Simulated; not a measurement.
# TiOs3: structure types compared, part 2 of 3

Which of 2 starting structures gives the lowest energy for TiOs3? Each is relaxed alike.

DFT PBE, scalar-relativistic, plane waves, PAW. Earlier steps stand in the parts before.

### Step 5. Probe: one point at the start (candidate B)

The input, input.yaml:

```yaml
crystal:
  lattice:
    - [4.9291532896, 0.0, 0.0]
    - [0.0, 4.9291532896, 0.0]
    - [0.0, 0.0, 4.9291532896]
  atoms:
    - { symbol: Ti, position: [0.0, 0.0, 0.0] }
    - { symbol: Ti, position: [0.5, 0.5, 0.5] }
    - { symbol: Os, position: [0.0, 0.5, 0.25] }
    - { symbol: Os, position: [0.0, 0.5, 0.75] }
    - { symbol: Os, position: [0.25, 0.0, 0.5] }
    - { symbol: Os, position: [0.75, 0.0, 0.5] }
    - { symbol: Os, position: [0.5, 0.75, 0.0] }
    - { symbol: Os, position: [0.5, 0.25, 0.0] }
basis:
  ecutwfc: 420
kpoints:
  mp_grid: { grid: [4, 4, 4] }
hamiltonian:
  xc: pbe
scf:
  occupations: { method: gaussian, width: 0.1 }
  lower_state_search: "off"
output:
  forces: true
  stress: true
  eigenvalues: true
```

Run with:

```console
$ dft run input.yaml --threads 1 --pin off --max-ram 2560MiB --backend cpu --events-out ev --progress --plain --runs-dir out
```

Standard output, cut to the lines that bear on the results:

```text
Warning: RAYON_NUM_THREADS=1 ignored (pool sized by the plan → 1); use --threads N
[...]
Pseudopotentials: kind: paw
Pseudopotential: Ti, paw, valence charge 12, recommended cutoff 420 eV (normal), Ti.paw
Pseudopotential: Os, paw, valence charge 16, recommended cutoff 420 eV (normal), Os.paw
Functional definition: PBE
[...]
Crystal: 8 atoms, lattice volume = 119.761 Å³
[...]
  atom   5  Os    -0.00000000     0.00000000     0.00000000
  atom   6  Os     0.00000000    -0.00000000     0.00000000
  atom   7  Os     0.00000000     0.00000000     0.00000000
  atom   8  Os    -0.00000000     0.00000000     0.00000000
[...]
--- Stress (GPa, compression-positive) ---
        0.690319       0.000000       0.000000
        0.000000       0.690319       0.000000
        0.000000       0.000000       0.690319
  P = ⅓ Tr σ = 0.6903 GPa (6.903 kbar)
--- Band table (eV; the first three rows and the last of 10) ---
[...]
```

It took 7.3 s on 1 thread of Intel Xeon Platinum 8259CL at 2.50GHz (Skylake/Cascade Lake), shared host; peak memory 0.47 GiB.

Read-out: pressure 0.7 GPa, largest force 0.00 eV/Å, gap on this mesh none (metal). The gap decides the next run's mesh: 8×8×8 points.

### Step 6. The relaxation (candidate B)

Changes to input.yaml since step 5:

```diff
@@ -17,3 +17,3 @@
 kpoints:
-  mp_grid: { grid: [4, 4, 4] }
+  mp_grid: { grid: [8, 8, 8] }
 hamiltonian:
@@ -22,3 +22,2 @@
   occupations: { method: gaussian, width: 0.1 }
-  lower_state_search: "off"
 output:
@@ -27 +26,6 @@
   eigenvalues: true
+relax:
+  adjacent_minimum: "off"
+  f_tol: 0.01
+  max_steps: 80
+  cell: { stress_tol: 0.05 }
```

Run with:

```console
$ dft run input.yaml --threads 1 --pin off --max-ram 2560MiB --backend cpu --events-out ev --progress --plain --runs-dir out
```

Standard output:

```text
Warning: RAYON_NUM_THREADS=1 ignored (pool sized by the plan → 1); use --threads N
Engine: dft, x86_64-unknown-linux-gnu
Pseudopotentials: kind: paw
Pseudopotential: Ti, paw, valence charge 12, recommended cutoff 420 eV (normal), Ti.paw
Pseudopotential: Os, paw, valence charge 16, recommended cutoff 420 eV (normal), Os.paw
Functional definition: PBE
  parameter kappa = 0.804
  parameter beta = 0.06672455060314922
  exchange = pbe_x(kappa = kappa, mu = beta*pi^2/3)
  correlation = pbe_c(beta = beta)
Crystal: 8 atoms, lattice volume = 119.761 Å³
Basis set: ecut = 420 eV, 2325 PW (Γ), exchange–correlation on 72×72×72 points (8 copies of the dense FFT grid, shifted against one another)
Bands: 72, of which v1, the nominal top of the filled ones, is band 60 counted from 1 (59 counted from 0)
Symmetry: 48 space group operations
Space group: Pm-3n (ITA 223), of the structure as read, at distance tolerance 4.9e-5 Å
k-points: 35 of 512
Non-local potential: Ti, projectors of the file, l = 0: 3, l = 1: 2, l = 2: 3, l = 3: 1
Non-local potential: Os, projectors of the file, l = 0: 3, l = 1: 2, l = 2: 2, l = 3: 1
PAW form: soft (Blöchl's): semilocal exchange-correlation on the pseudo side does not see the compensation charge
PAW one-centre angular grid: Ti, 590 points (default); XC on 64 Gauss nodes
PAW one-centre angular grid: Os, 590 points (default); XC on 64 Gauss nodes
Initial density: superposition of atomic densities (neutral atoms: chi_scale 0, normalization atom), corrected by the library's trained network
Initial wavefunctions: pseudopotential atomic-orbital guess
Functional: x = pbe(κ = 0.804, μ = 0.2195149727645171), c = pbe(β = 0.06672455060314922)
SCF iter   1: F=—  HF=-73305.037796 eV  |F-HF|=—  |Δ(HF+E_count)|=         —  Δρ=1.03e-2  dr2=8.34e-2  ethr=1.77e-3  ⟨swp⟩=4.4  Hψ=7614  notcnv=0
preconditioner: auto → Kerker (q_TF=auto, 2.729 Å⁻¹)  [metal: Δε(μ)=0.015 eV  Ē_g=4.884 eV  σ=0.100 eV  W_gap=0.09  n_scr=32 (ndim 8)  ℏωp=25.4 eV  f_vac=0.000  D(μ)=10.65/eV (n_scr^D=122)]
SCF iter   2: F=—  HF=-73305.026351 eV  |F-HF|=—  |Δ(HF+E_count)|=   1.14e-2  Δρ=5.20e-3  dr2=2.09e-2  ethr=6.95e-5  ⟨swp⟩=1.0  Hψ=2905  notcnv=0
SCF iter   3: F=—  HF=-73305.022128 eV  |F-HF|=—  |Δ(HF+E_count)|=   4.22e-3  Δρ=6.16e-4  dr2=2.26e-4  ethr=1.74e-5  ⟨swp⟩=2.2  Hψ=3354  notcnv=0
SCF iter   4: F=—  HF=-73305.022133 eV  |F-HF|=—  |Δ(HF+E_count)|=   5.93e-6  Δρ=1.06e-4  dr2=1.34e-5  ethr=1.88e-7  ⟨swp⟩=2.0  Hψ=3285  notcnv=0
SCF iter   5: F=—  HF=-73305.021965 eV  |F-HF|=—  |Δ(HF+E_count)|=   1.68e-4  Δρ=2.97e-5  dr2=7.67e-7  ethr=1.12e-8  ⟨swp⟩=2.7  Hψ=4156  notcnv=0
SCF iter   6: F=-73305.021965 eV  HF=-73305.021965 eV  |F-HF|=1.32e-8  |Δ(HF+E_count)|=   1.09e-7  Δρ=6.76e-6  dr2=4.07e-8  ethr=8.33e-11  ⟨swp⟩=7.9  Hψ=9380  notcnv=0
SCF 1 converged in 6 iterations: F = -73305.021965 eV  dr2 = 4.07e-8
relax step   1: F+E_penalty+E_count = -73305.02196530 eV  Δ(F+E_penalty+E_count) = +0.000e0 eV  max|allowed force component| = 2.201e-17 eV/Å  Δτ_max = 0.0000 Å  P = +1.019 GPa  Ω = 119.761 Å³  (6 SCF iters, dr2 threshold 1.00e-7 eV, accepted)
Crystal: 8 atoms, lattice volume = 120.945 Å³
Basis set: ecut = 420 eV, 2373 PW (Γ), exchange–correlation on 72×72×72 points (8 copies of the dense FFT grid, shifted against one another)
Initial density: handed on by an earlier stage of this run
Initial wavefunctions: those handed on with the density
iter 1 solved again at ethr=1.08e-5 eV; its pass at ethr=3.10e-3 eV (dr2=1.29e-2 eV) is discarded
SCF iter   1: F=—  HF=-73305.019956 eV  |F-HF|=—  |Δ(HF+E_count)|=         —  Δρ=2.30e-3  dr2=1.24e-2  ethr=1.08e-5  ⟨swp⟩=1.1  Hψ=8447  notcnv=0
preconditioner: auto → Kerker (q_TF=auto, 2.725 Å⁻¹)  [metal: Δε(μ)=0.015 eV  Ē_g=4.838 eV  σ=0.100 eV  W_gap=0.08  n_scr=32 (ndim 8)  ℏωp=25.3 eV  f_vac=0.000  D(μ)=11.07/eV (n_scr^D=146)]
SCF iter   2: F=—  HF=-73305.019008 eV  |F-HF|=—  |Δ(HF+E_count)|=   9.48e-4  Δρ=1.03e-3  dr2=2.77e-3  ethr=1.03e-5  ⟨swp⟩=1.3  Hψ=2539  notcnv=0
SCF iter   3: F=—  HF=-73305.018725 eV  |F-HF|=—  |Δ(HF+E_count)|=   2.83e-4  Δρ=1.16e-4  dr2=1.99e-5  ethr=2.31e-6  ⟨swp⟩=2.0  Hψ=2882  notcnv=0
SCF iter   4: F=—  HF=-73305.018554 eV  |F-HF|=—  |Δ(HF+E_count)|=   1.71e-4  Δρ=2.41e-5  dr2=5.07e-7  ethr=6.67e-10  ⟨swp⟩=4.0  Hψ=9457  notcnv=0
iter 5 did not close the SCF: its close was put off for the readings that it lacked (scf_convergence_deferred on its scf_iter line)
SCF iter   5: F=-73305.018554 eV  HF=-73305.018554 eV  |F-HF|=2.37e-8  |Δ(HF+E_count)|=   9.72e-8  Δρ=6.04e-6  dr2=5.13e-8  ethr=4.22e-10  ⟨swp⟩=2.0  Hψ=4378  notcnv=0
SCF iter   6: F=-73305.018554 eV  HF=-73305.018554 eV  |F-HF|=8.59e-10  |Δ(HF+E_count)|=   7.45e-9  Δρ=1.11e-6  dr2=1.76e-9  ethr=4.27e-11  ⟨swp⟩=1.9  Hψ=6001  notcnv=0
SCF 2 converged in 6 iterations: F = -73305.018554 eV  dr2 = 1.76e-9
relax step   2: F+E_penalty+E_count = -73305.01855395 eV  Δ(F+E_penalty+E_count) = +3.411e-3 eV  max|allowed force component| = 4.366e-17 eV/Å  Δτ_max = 0.0000 Å  P = -1.787 GPa  Ω = 120.945 Å³  energy of the carried Pulay correction = -4.761e-4 eV  (6 SCF iters, dr2 threshold 8.00e-7 eV, rejected (line search))
Crystal: 8 atoms, lattice volume = 120.189 Å³
iter 1 solved again at ethr=4.34e-6 eV; its pass at ethr=3.10e-3 eV (dr2=5.20e-3 eV) is discarded
SCF iter   1: F=—  HF=-73305.023796 eV  |F-HF|=—  |Δ(HF+E_count)|=         —  Δρ=1.46e-3  dr2=4.94e-3  ethr=4.34e-6  ⟨swp⟩=2.0  Hψ=9909  notcnv=0
preconditioner: auto → Kerker (q_TF=auto, 2.728 Å⁻¹)  [metal: Δε(μ)=0.019 eV  Ē_g=4.865 eV  σ=0.100 eV  W_gap=0.11  n_scr=32 (ndim 8)  ℏωp=25.3 eV  f_vac=0.000  D(μ)=10.87/eV (n_scr^D=146)]
SCF iter   2: F=—  HF=-73305.023414 eV  |F-HF|=—  |Δ(HF+E_count)|=   3.82e-4  Δρ=6.38e-4  dr2=1.04e-3  ethr=4.12e-6  ⟨swp⟩=1.5  Hψ=2552  notcnv=0
SCF iter   3: F=—  HF=-73305.023292 eV  |F-HF|=—  |Δ(HF+E_count)|=   1.22e-4  Δρ=8.50e-5  dr2=1.76e-5  ethr=8.67e-7  ⟨swp⟩=2.0  Hψ=2772  notcnv=0
SCF iter   4: F=—  HF=-73305.023127 eV  |F-HF|=—  |Δ(HF+E_count)|=   1.64e-4  Δρ=1.92e-5  dr2=3.04e-7  ethr=1.47e-8  ⟨swp⟩=2.0  Hψ=3306  notcnv=0
SCF iter   5: F=—  HF=-73305.023131 eV  |F-HF|=—  |Δ(HF+E_count)|=   3.43e-6  Δρ=3.16e-6  dr2=1.78e-8  ethr=2.53e-10  ⟨swp⟩=2.0  Hψ=4410  notcnv=0
SCF iter   6: F=—  HF=-73305.023131 eV  |F-HF|=—  |Δ(HF+E_count)|=   2.68e-9  Δρ=1.01e-6  dr2=2.34e-9  ethr=1.49e-11  ⟨swp⟩=2.3  Hψ=3444  notcnv=0
SCF iter   7: F=-73305.023131 eV  HF=-73305.023131 eV  |F-HF|=4.37e-11  |Δ(HF+E_count)|=  3.06e-10  Δρ=1.52e-7  dr2=2.66e-11  ethr=1.00e-12  ⟨swp⟩=3.1  Hψ=8534  notcnv=0
SCF 3 converged in 7 iterations: F = -73305.023131 eV  dr2 = 2.66e-11
relax step   3: F+E_penalty+E_count = -73305.02313063 eV  Δ(F+E_penalty+E_count) = -1.165e-3 eV  max|allowed force component| = 4.496e-17 eV/Å  Δτ_max = 0.0000 Å  P = -0.012 GPa  Ω = 120.189 Å³  energy of the carried Pulay correction = -1.723e-4 eV  (7 SCF iters, accepted)
Initial wavefunctions: pseudopotential atomic-orbital guess (no wavefunctions were taken with the density)
iter 1 solved again at ethr=1.01e-7 eV; its pass at ethr=3.10e-3 eV (dr2=1.22e-4 eV) is discarded
SCF iter   1: F=—  HF=-73305.023336 eV  |F-HF|=—  |Δ(HF+E_count)|=         —  Δρ=2.12e-4  dr2=1.12e-6  ethr=1.01e-7  ⟨swp⟩=3.0  Hψ=13510  notcnv=0
preconditioner: auto → Kerker (q_TF=auto, 2.728 Å⁻¹)  [metal: Δε(μ)=0.019 eV  Ē_g=4.870 eV  σ=0.100 eV  W_gap=0.11  n_scr=32 (ndim 8)  ℏωp=25.3 eV  f_vac=0.000  D(μ)=10.91/eV (n_scr^D=146)]
SCF iter   2: F=—  HF=-73305.023249 eV  |F-HF|=—  |Δ(HF+E_count)|=   8.65e-5  Δρ=1.08e-4  dr2=2.90e-7  ethr=9.36e-10  ⟨swp⟩=1.3  Hψ=2558  notcnv=0
SCF iter   3: F=—  HF=-73305.023277 eV  |F-HF|=—  |Δ(HF+E_count)|=   2.76e-5  Δρ=4.75e-7  dr2=8.37e-11  ethr=2.42e-10  ⟨swp⟩=1.0  Hψ=2520  notcnv=0
iter 4 did not close the SCF: its close was put off for the readings that it lacked (scf_convergence_deferred on its scf_iter line)
SCF iter   4: F=-73305.023277 eV  HF=-73305.023277 eV  |F-HF|=1.46e-11  |Δ(HF+E_count)|=  1.89e-10  Δρ=1.37e-7  dr2=8.42e-12  ethr=1.00e-12  ⟨swp⟩=2.3  Hψ=3874  notcnv=0
iter 5 did not close the SCF: its close was put off for the readings that it lacked (scf_convergence_deferred on its scf_iter line)
SCF iter   5: F=-73305.023277 eV  HF=-73305.023277 eV  |F-HF|=5.82e-11  |Δ(HF+E_count)|=  1.46e-11  Δρ=2.66e-8  dr2=5.72e-13  ethr=1.00e-12  ⟨swp⟩=1.0  Hψ=2520  notcnv=0
iter 6 did not close the SCF: its close was put off for the readings that it lacked (scf_convergence_deferred on its scf_iter line)
SCF iter   6: F=-73305.023277 eV  HF=-73305.023277 eV  |F-HF|=0.00e0  |Δ(HF+E_count)|=  2.91e-11  Δρ=6.88e-9  dr2=4.79e-14  ethr=1.00e-12  ⟨swp⟩=1.0  Hψ=2520  notcnv=0
iter 7 did not close the SCF: its close was put off for the readings that it lacked (scf_convergence_deferred on its scf_iter line)
SCF iter   7: F=-73305.023277 eV  HF=-73305.023277 eV  |F-HF|=1.46e-11  |Δ(HF+E_count)|=  4.37e-11  Δρ=1.41e-9  dr2=2.97e-15  ethr=1.00e-12  ⟨swp⟩=1.0  Hψ=2520  notcnv=0
SCF iter   8: F=-73305.023277 eV  HF=-73305.023277 eV  |F-HF|=1.46e-11  |Δ(HF+E_count)|=  2.91e-11  Δρ=2.52e-10  dr2=9.47e-17  ethr=1.00e-12  ⟨swp⟩=1.0  Hψ=5180  notcnv=0
SCF 4 converged in 8 iterations: F = -73305.023277 eV  dr2 = 9.47e-17
relax step   4: F+E_penalty+E_count = -73305.02327700 eV  Δ(F+E_penalty+E_count) = -1.464e-4 eV  max|allowed force component| = 4.519e-17 eV/Å  Δτ_max = 0.0000 Å  P = -0.013 GPa  Ω = 120.189 Å³  stress off target by 1.29e-2 GPa  SCF on the basis re-selected at this cell (its energy is not comparable with the rows above)  (8 SCF iters)
basis re-selected at this cell: Δ(F+E_penalty+E_count) = -1.464e-4 eV, ΔP = -0.001 GPa vs the last step (what re-selecting the basis moved, of the pressure what is left beyond the Pulay correction that the steps carried, after the strain that the cell walked since its last selection, with what the two solves' SCF thresholds leave and, on support functions, any second-order correction that the steps lacked; it is no measure of the basis error at this ecutwfc). This SCF's stress stands 1.29e-2 GPa from its target on what of the cell is left free (relax.cell.stress_tol is 5.00e-2 GPa) and its largest allowed force component is 4.52e-17 eV/Å (relax.f_tol is 1.00e-2 eV/Å): within both
SCF converged after 8 iterations
Free energy (F): -73305.023277 eV
Harris-Foulkes:  -73305.023277 eV  (|F-HF|=1.46e-11)
Internal energy: -73304.968719 eV  (E = F + TS)
E sigma→0 (E₀):  -73304.995998 eV
Entropy (-TS):   -0.054558 eV (-6.820 meV/atom)
Fermi energy:    21.843105 eV
--- Per-component energies (eV) ---
  E_band       = -876.497663
  E_kinetic    = 3918.062171
  E_local      = -6802.585703  (includes V_loc(G=0)·N_el)
  E_nonlocal   = 1.957812
  E_hartree    = 2775.178613
  E_xc         = -1794.207867
  E_vxc        = -1946.786566  (∫ρ·V_xc dr)
  E_paw        = -56165.197504  (= ΣΔE_a)
  E_vpaw       = -1597.502472  (= ΣTr[D̂ρ^β])
  E_aug_tail   = -0.000132  (compensation charges beyond the density's cutoff)
  E_ewald      = -15238.176109
  E_smearing   = -0.054558  (= −TS)
  E_closure    = -0.000000  (closes the sum)
  Σ components = -73305.023277   (vs F -73305.023277, Δ=0.00e0)
--- Forces (eV/Å), atoms counted from 1 ---
  atom   1  Ti    -0.00000000    -0.00000000     0.00000000
  atom   2  Ti    -0.00000000     0.00000000     0.00000000
  atom   3  Os     0.00000000     0.00000000     0.00000000
  atom   4  Os     0.00000000     0.00000000    -0.00000000
  atom   5  Os     0.00000000    -0.00000000     0.00000000
  atom   6  Os    -0.00000000     0.00000000     0.00000000
  atom   7  Os     0.00000000     0.00000000     0.00000000
  atom   8  Os    -0.00000000    -0.00000000    -0.00000000
  max |Σ_I F_I| component: 9.25e-18 eV/Å
--- Stress (GPa, compression-positive) ---
       -0.012938      -0.000000       0.000000
       -0.000000      -0.012938       0.000000
        0.000000       0.000000      -0.012938
  P = ⅓ Tr σ = -0.0129 GPa (-0.129 kbar)
--- Band table (eV; the first three rows and the last of 35) ---
  k-point 0: bands = ["-64.5425", "-64.5214", "-64.5214", "-64.4208", "-64.4208", "-64.4208", "-34.7699", "-34.7689", "-24.7258", "-24.7258", "-24.6287", "-24.0481", "-24.0481", "-24.0481", "-23.8190", "-23.8190", "-23.8190", "-23.8114", "-23.8114", "-23.8114", "-23.7456", "-23.7456", "-23.7456", "-23.3618", "-23.3618", "-23.3618", "-11.0653", "-11.0653", "-11.0653", "-11.0649", "-11.0649", "-11.0649", "12.3242", "15.0572", "15.0572", "16.1764", "16.1764", "16.1764", "16.4547", "17.1945", "17.6783", "17.6783", "17.6783", "17.8054", "18.1146", "18.1146", "18.1146", "18.7005", "18.7005", "18.9997", "18.9997", "18.9997", "20.5331", "20.5331", "21.4802", "21.4802", "21.4802", "21.9444", "21.9444", "21.9444", "22.2012", "22.2012", "22.2012", "22.4834", "22.4834", "23.5026", "23.5026", "23.8630", "23.8630", "23.8630", "24.7992", "24.7992"]
  k-point 1: bands = ["-64.5408", "-64.5220", "-64.5186", "-64.4249", "-64.4208", "-64.4208", "-34.7699", "-34.7690", "-24.7243", "-24.7013", "-24.6092", "-24.0462", "-24.0462", "-24.0378", "-23.8359", "-23.8359", "-23.8265", "-23.8089", "-23.7930", "-23.7930", "-23.7490", "-23.7490", "-23.7482", "-23.4159", "-23.3619", "-23.3619", "-11.0666", "-11.0662", "-11.0651", "-11.0651", "-11.0644", "-11.0644", "12.4609", "15.0015", "15.2077", "16.0670", "16.2263", "16.2263", "16.5139", "17.4023", "17.4754", "17.7143", "17.7143", "17.8262", "17.8874", "17.8874", "18.1158", "18.3407", "18.8708", "19.1035", "19.2664", "19.2664", "20.5270", "20.7355", "21.1968", "21.1968", "21.2972", "21.9836", "22.0334", "22.0334", "22.0573", "22.2594", "22.2594", "22.3798", "22.5799", "23.4600", "23.7833", "23.9582", "23.9999", "23.9999", "24.4860", "24.4860"]
  k-point 2: bands = ["-64.5369", "-64.5237", "-64.5093", "-64.4365", "-64.4208", "-64.4208", "-34.7700", "-34.7693", "-24.7196", "-24.6844", "-24.4991", "-24.0418", "-24.0418", "-24.0094", "-23.8505", "-23.8505", "-23.8484", "-23.8018", "-23.7760", "-23.7760", "-23.7561", "-23.7561", "-23.7553", "-23.5679", "-23.3621", "-23.3621", "-11.0700", "-11.0692", "-11.0652", "-11.0652", "-11.0628", "-11.0628", "12.8491", "14.8471", "15.5171", "15.8950", "16.3585", "16.3585", "16.7872", "17.1235", "17.3583", "17.4782", "17.4782", "17.8834", "17.8844", "17.8844", "18.1126", "18.2835", "19.1404", "19.1997", "19.6772", "19.6772", "20.4217", "20.8348", "20.8348", "20.9388", "21.0330", "21.7909", "21.7909", "21.8544", "22.0326", "22.2202", "22.5408", "22.5408", "22.6585", "23.4206", "23.7349", "23.8852", "23.8852", "24.1613", "24.3459", "24.4394"]
  k-point 34: bands = ["-64.4748", "-64.4748", "-64.4748", "-64.4748", "-64.4748", "-64.4748", "-34.7712", "-34.7712", "-24.0730", "-24.0730", "-24.0730", "-24.0730", "-24.0730", "-24.0730", "-23.9814", "-23.9814", "-23.8341", "-23.8341", "-23.8341", "-23.8341", "-23.8341", "-23.8341", "-23.7897", "-23.7897", "-23.7897", "-23.7897", "-11.0693", "-11.0693", "-11.0693", "-11.0693", "-11.0693", "-11.0693", "16.2699", "16.2699", "16.2699", "16.2699", "16.2699", "16.2699", "17.5699", "17.5699", "18.1253", "18.1253", "18.1253", "18.1253", "18.1253", "18.1253", "18.2712", "18.2712", "18.2712", "18.2712", "19.1292", "19.1292", "19.1292", "19.1292", "19.1292", "19.1292", "21.4490", "21.4490", "21.4490", "21.4490", "21.4490", "21.4490", "23.0851", "23.0851", "23.0851", "23.0851", "23.0851", "23.0851", "24.3852", "24.3852", "24.6608", "24.6608"]
--- Relaxed structure (3 steps of the walk, 2 accepted, 1 SCFs on fresh bases) ---
  F+E_penalty+E_count = -73305.02327700 eV   max|allowed force component| = 4.519e-17 eV/Å   (the final SCF, on the basis selected at the relaxed cell)
  cell:  # Å, volume = 120.1886 Å³
    - [4.935006270524097, 5.617295671129437e-35, 0.0]
    - [1.5246945393065619e-34, 4.935006270524097, 0.0]
    - [0.0, 0.0, 4.935006270524097]
  atoms:
    - { symbol: Ti, position: [9.895244895919548e-36, -1.551696500388413e-36, -2.187637689072188e-36] }
    - { symbol: Ti, position: [0.5, 0.5, 0.5] }
    - { symbol: Os, position: [3.1466370016073213e-35, 0.5, 0.25] }
    - { symbol: Os, position: [2.169831335789042e-35, 0.5, 0.75] }
    - { symbol: Os, position: [0.25, -1.4779273225010942e-35, 0.5] }
    - { symbol: Os, position: [0.75, -9.895244895919546e-36, 0.5] }
    - { symbol: Os, position: [0.5, 0.75, 1.0683811969887424e-36] }
    - { symbol: Os, position: [0.5, 0.25, -8.69967546119405e-36] }
```

Wall time 97 s (1 thread of Intel Xeon Platinum 8259CL at 2.50GHz (Skylake/Cascade Lake), shared host); peak memory 0.61 GiB.

Step by step:

| step | E - E(step 1) (eV/cell) | largest force component (eV/Å) | pressure (GPa) | volume (Å³) |
| --- | --- | --- | --- | --- |
| 1 | 0.0000 | 0.0000 | 1.02 | 119.76 |
| 2 | 0.0034 | 0.0000 | -1.79 | 120.95 |
| 3 | -0.0012 | 0.0000 | -0.01 | 120.19 |
| 4 | -0.0013 | 0.0000 | -0.01 | 120.19 |

Step 1 is the start. Step 4 repeats the geometry before it on a plane-wave basis chosen anew for that cell, so its energy need not be comparable with the rows above. Step 2 was tried and not accepted.

|  | before | after | change |
| --- | --- | --- | --- |
| a (Å) | 4.929 | 4.935 | +0.1 % |
| b (Å) | 4.929 | 4.935 | +0.1 % |
| c (Å) | 4.929 | 4.935 | +0.1 % |
| volume (Å³/atom) | 14.97 | 15.02 | +0.4 % |
| shortest distance (Å) | 2.465 | 2.468 | +0.1 % |
| space group (0.01 Å) | Pm-3n | Pm-3n | same |

Forces and stress were held to the start's 48 operations: a distortion of lower symmetry was not tested.

### Step 7. Stability test: the unmoved cell on a coarse mesh (candidate B)

The input, input.yaml:

```yaml
crystal:
  lattice:
    - [4.9350062705, 0.0, 0.0]
    - [0.0, 4.9350062705, 0.0]
    - [0.0, 0.0, 4.9350062705]
  atoms:
    - { symbol: Ti, position: [0.0, 0.0, 0.0] }
    - { symbol: Ti, position: [0.5, 0.5, 0.5] }
    - { symbol: Os, position: [0.0, 0.5, 0.25] }
    - { symbol: Os, position: [0.0, 0.5, 0.75] }
    - { symbol: Os, position: [0.25, 1.0, 0.5] }
    - { symbol: Os, position: [0.75, 1.0, 0.5] }
    - { symbol: Os, position: [0.5, 0.75, 0.0] }
    - { symbol: Os, position: [0.5, 0.25, 0.0] }
basis:
  ecutwfc: 420
kpoints:
  mp_grid: { grid: [6, 6, 6] }
hamiltonian:
  xc: pbe
scf:
  occupations: { method: gaussian, width: 0.1 }
output:
  forces: true
  stress: true
  eigenvalues: true
```

Run with:

```console
$ dft run input.yaml --threads 1 --pin off --max-ram 2560MiB --backend cpu --events-out ev --progress --plain --runs-dir out
```

Standard output, cut to the lines that bear on the results:

```text
[...]
SCF converged after 6 iterations
Free energy (F): -73304.987947 eV
[...]
E sigma→0 (E₀):  -73304.956517 eV
Entropy (-TS):   -0.062860 eV (-7.857 meV/atom)
Fermi energy:    21.847024 eV
[...]
--- Forces (eV/Å), atoms counted from 1 ---
  atom   1  Ti     0.00000000     0.00000000    -0.00000000
  atom   2  Ti     0.00000000    -0.00000000    -0.00000000
  atom   3  Os     0.00000000     0.00000000     0.00000000
[...]
  atom   5  Os    -0.00000000    -0.00000000     0.00000000
  atom   6  Os     0.00000000     0.00000000     0.00000000
  atom   7  Os     0.00000000     0.00000000    -0.00000000
  atom   8  Os    -0.00000000     0.00000000     0.00000000
[...]
--- Stress (GPa, compression-positive) ---
       -0.002922       0.000000       0.000000
        0.000000      -0.002922      -0.000000
        0.000000      -0.000000      -0.002922
  P = ⅓ Tr σ = -0.0029 GPa (-0.029 kbar)
--- Band table (eV; the first three rows and the last of 20) ---
[...]
```

Wall time 12 s (1 thread of Intel Xeon Platinum 8259CL at 2.50GHz (Skylake/Cascade Lake), shared host); peak memory 0.52 GiB.

[end of part 2 of 3]
